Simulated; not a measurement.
**SrO (Fm-3m): surface slab from a Python script**

Wanted for SrO (Fm-3m): a surface slab.

The COD entry's cell or inner coordinates are ideal or old and differ from later refinements, so a difference from it is no clean test against experiment.

Computed with the Python package of the program. Level of theory: DFT r2SCAN, plane waves, PAW.

**1. Starting point**

Symmetry: Fm-3m, No. 225, cubic system. The conventional cell has a = 5.133 Å, b = 5.133 Å, c = 5.133 Å, α = 90.00°, β = 90.00°, γ = 90.00°. Sr (site symmetry m-3m) has 6 O at 2.57 Å as nearest neighbours. Around O (site symmetry m-3m) lie 6 Sr at 2.57 Å.

No structure file is read: the coordinates are typed or built in the script.

**2. The code**

File sro_slab.py:

```python
import dft as az
from ase import Atoms
from ase.build import surface
import numpy as np

atoms = Atoms(
    ['Sr', 'O'],
    scaled_positions=[
        [0.5, 0.5, 0.5],
        [0.0, 0.0, 0.0],
    ],
    cell=[
        [0.0, 2.5663, 2.5663],
        [2.5663, 0.0, 2.5663],
        [2.5663, 2.5663, 0.0],
    ],
    pbc=True,
)
slab = surface(atoms, (1, 1, 0), 3, vacuum=6.0)
slab.pbc = True

print(slab.get_chemical_formula(), 'area {:.3f} A^2, cell height {:.2f} A'.format(np.linalg.norm(np.cross(slab.cell[0], slab.cell[1])), slab.cell[2, 2]))


def settings(structure):
    return (
        az.Crystal.from_ase(structure).calculation()
        .scf(tolerance=1e-08, max_iterations=80, lower_state_search='off')
        .basis(41 * az.Ry)
        .functional('r2scan')
        .accuracy('medium')
        .eigensolver('davidson', mixed_precision=False)
        .occupations('gaussian', width=0.3)
    )


calc = (
    settings(slab)
    .kpoints(4, 4, 1)
    .electric_field(axis=3, dipole_correction=True)
    .potential()
    .forces()
)
result = calc.run(threads=1)
rep = result.report

print(f'slab free energy {rep["free_energy_ev"]:.4f} eV, Fermi level {rep["fermi_energy_ev"]:.3f} eV')
face = rep['work_function']
print('work function (eV), upper and lower face:', *(round(face[k], 3) for k in ('phi_plus_ev', 'phi_minus_ev') if face.get(k) is not None))
print(f'dipole {face["dipole_moment_e_ang"]:+.4f} e A')

bulk = settings(atoms).kpoints(8, 8, 8).run(threads=1).report
excess = rep['free_energy_ev'] - bulk['free_energy_ev'] * len(slab) / len(atoms)
area = np.linalg.norm(np.cross(slab.cell[0], slab.cell[1]))
print(f'mean surface energy {excess / (2 * area) * 16.02177:.3f} J/m^2 ({1000 * excess / (2 * area):.1f} meV/A^2)')

print('z (A) and force along z (eV/A)')
for site, force in sorted(zip(result.lattice.sites, rep['forces_ev_ang']), key=lambda pair: pair[0].position_ang[2]):
    print(f'{site.symbol:3s} {site.position_ang[2]:8.3f} {force[2]:9.4f}')
```

**3. The calls as engine input**

The package turns the script's settings into the engine's input (first run):

```yaml
crystal:
  lattice:
    - [3.629296265118074, 0.0, 0.0]
    - [-1.4122925073274956e-17, 3.629296265118074, 0.0]
    - [0.0, -0.0, 17.1326]
  atoms:
    - { symbol: Sr, position: [0.5000000000000001, 0.49999999999999994, 0.35020954204265553] }
    - { symbol: O, position: [0.0, 0.0, 0.35020954204265553] }
    - { symbol: Sr, position: [0.0, 0.0, 0.5] }
    - { symbol: O, position: [0.49999999999999994, 0.5, 0.5] }
    - { symbol: Sr, position: [0.5000000000000002, 0.5, 0.6497904579573445] }
    - { symbol: O, position: [0.9999999999999999, 1.1102230246251565e-16, 0.6497904579573445] }
accuracy: medium
basis:
  ecutwfc: 557.833418042754
kpoints:
  mp_grid:
    grid: [4, 4, 1]
hamiltonian:
  xc: r2scan
efield:
  axis: 3
  dipole_correction: true
scf:
  max_iter: 80
  convergence:
    dr2_threshold: 1.0e-08
  lower_state_search: "off"
  occupations:
    method: gaussian
    width: 0.3
  eigensolver:
    kind: davidson
    mixed_precision: false
output:
  write_potential: true
  forces: true
```

**4. Launch**

Started as:

```sh
> python sro_slab.py
```

The log of the run:

```text
O3Sr3 area 13.172 A^2, cell height 17.13 A
RunWarning: efield: at this solve's end the planar-averaged density reaches 2.26e-5 e/Å³ inside the ramp window [0.8916, 0.1084] (bound 1e-5 e/Å³); the window's nearer edge stands 4.14 Å from this solve's nearest atom along the axis. Its work functions, free energy, forces, stress, dipole, levels and responses can be off, and this figure does not tell by how much. A short vacuum, a low [...]
RunWarning: The output density's exchange-correlation potential varies sharply where the density is thin. Do not read a vacuum level from v_tot or v_xc, or from such a field of the output density. On a cell that repeats whose density bears no net charge and no dipole along the vacuum's axis use v_es (v_loc + v_h of the components); under efield.dipole_correction with no amplitude use v_es + [...]
slab free energy -12380.1212 eV, Fermi level 2.916 eV
work function (eV), upper and lower face: 2.406 2.406
dipole -0.0000 e A
mean surface energy 0.634 J/m^2 (39.6 meV/A^2)
z (A) and force along z (eV/A)
Sr     6.000   -0.2130
O      6.000    0.3802
Sr     8.566   -0.0000
O      8.566    0.0000
Sr    11.133    0.2130
O     11.133   -0.3802
```

(Warnings from the package without file and line, shortened.)

It took 30 s on 1 thread of Arm Neoverse V1, shared host; peak memory 0.98 GiB.

**5. What changed from run to run**

The engine's inputs for the other runs:

Run 2, against run 1:

```diff
@@ -3,3 +3,3 @@
-    - [3.629296265118074, 0.0, 0.0]
-    - [-1.4122925073274956e-17, 3.629296265118074, 0.0]
-    - [0.0, -0.0, 17.1326]
+    - [0.0, 2.5663, 2.5663]
+    - [2.5663, 0.0, 2.5663]
+    - [2.5663, 2.5663, 0.0]
@@ -7,6 +7,2 @@
-    - { symbol: Sr, position: [0.5000000000000001, 0.49999999999999994, 0.35020954204265553] }
-    - { symbol: O, position: [0.0, 0.0, 0.35020954204265553] }
-    - { symbol: Sr, position: [0.0, 0.0, 0.5] }
-    - { symbol: O, position: [0.49999999999999994, 0.5, 0.5] }
-    - { symbol: Sr, position: [0.5000000000000002, 0.5, 0.6497904579573445] }
-    - { symbol: O, position: [0.9999999999999999, 1.1102230246251565e-16, 0.6497904579573445] }
+    - { symbol: Sr, position: [0.5, 0.5, 0.5] }
+    - { symbol: O, position: [0.0, 0.0, 0.0] }
@@ -18 +14 @@
-    grid: [4, 4, 1]
+    grid: [8, 8, 8]
@@ -21,3 +16,0 @@
-efield:
-  axis: 3
-  dipole_correction: true
@@ -35,3 +27,0 @@
-output:
-  write_potential: true
-  forces: true
```

**6. What each run gave**

From the records of these 2 runs:

```tsv
run	system	space group	k mesh	efield.axis	efield.dipole_correction	energy from run 2 (meV/atom)	SCF cycles	CPU time (s)
1	SrO (6 atoms)	P4/mmm	[4, 4, 1]	3	yes	173.76	10	27
2	SrO (2 atoms)	Fm-3m	[8, 8, 8]	not set	not set	0.00	8	2.2
```

**7. Potential across the slab (run 1)**

(z (Å), potential (eV)): (0.0, 5.32), (0.4, 5.32), (0.8, 5.32), (1.1, 5.32), (1.5, 5.32), (2.0, 5.32), (2.4, 5.32), (2.8, 5.31), (3.2, 5.30), (3.6, 5.27), (3.9, 5.20), (4.3, 5.01), (4.7, 4.48), (5.2, 1.53), (5.6, -8.34), (6.0, -16.61), (6.3, -10.63), (6.7, 0.17), (7.1, 3.15), (7.5, 3.06), (7.9, -0.38), (8.2, -11.53), (8.8, -14.74), (9.1, -3.57), (9.5, 2.49), (9.9, 3.38), (10.3, 1.78), (10.7, -6.61), (11.0, -16.20), (11.4, -12.22), (11.8, -0.70), (12.3, 4.11), (12.7, 4.89), (13.1, 5.15), (13.5, 5.26), (13.8, 5.30), (14.2, 5.31), (14.6, 5.32), (15.0, 5.32), (15.5, 5.32), (15.9, 5.32), (16.2, 5.32), (16.6, 5.32), (17.0, 5.32)

The table samples the curve, which swings with the atomic planes.

Vacuum levels 5.322 and 5.322 eV, Fermi level 2.916 eV.

**8. Summary of results**

| quantity | value |
| --- | --- |
| mean surface energy | 0.634 J/m² |
| runs compared | 2 |
| vacuum level less Fermi level, upper / lower face (run 1) | 2.41 / 2.41 eV |

In words: Miller indices refer to the cell that the script starts from. The surface energy is the mean of both faces of a thin slab, not converged with thickness, and the slab isn't relaxed, which would lower it. Both runs converged (8 to 10 cycles). Both faces give the same value. The slab has a gap of 2.94 eV on its mesh, so the Fermi level is set by the occupations and this is no metal's work function. Reading the output:
- The density doesn't vanish in the vacuum (a short gap or a low cutoff), which blurs the vacuum level.
- Of the deposited cell: the entry's cell lengths or inner coordinates differ somewhat from later room-temperature determinations.
- In a crystal with a gap the Fermi level's place inside it depends on smearing and mesh.
- In a slab with a gap the Fermi level, and so this work function, hangs on the smearing.
- The slab is thin and cut from the structure as given; a cut can leave two unlike or polar faces, and the surface energy is then their mean. Miller indices refer to the vectors of the cell as typed, and the lattice isn't relaxed for this functional, so relaxation and surface energy can hold strain.
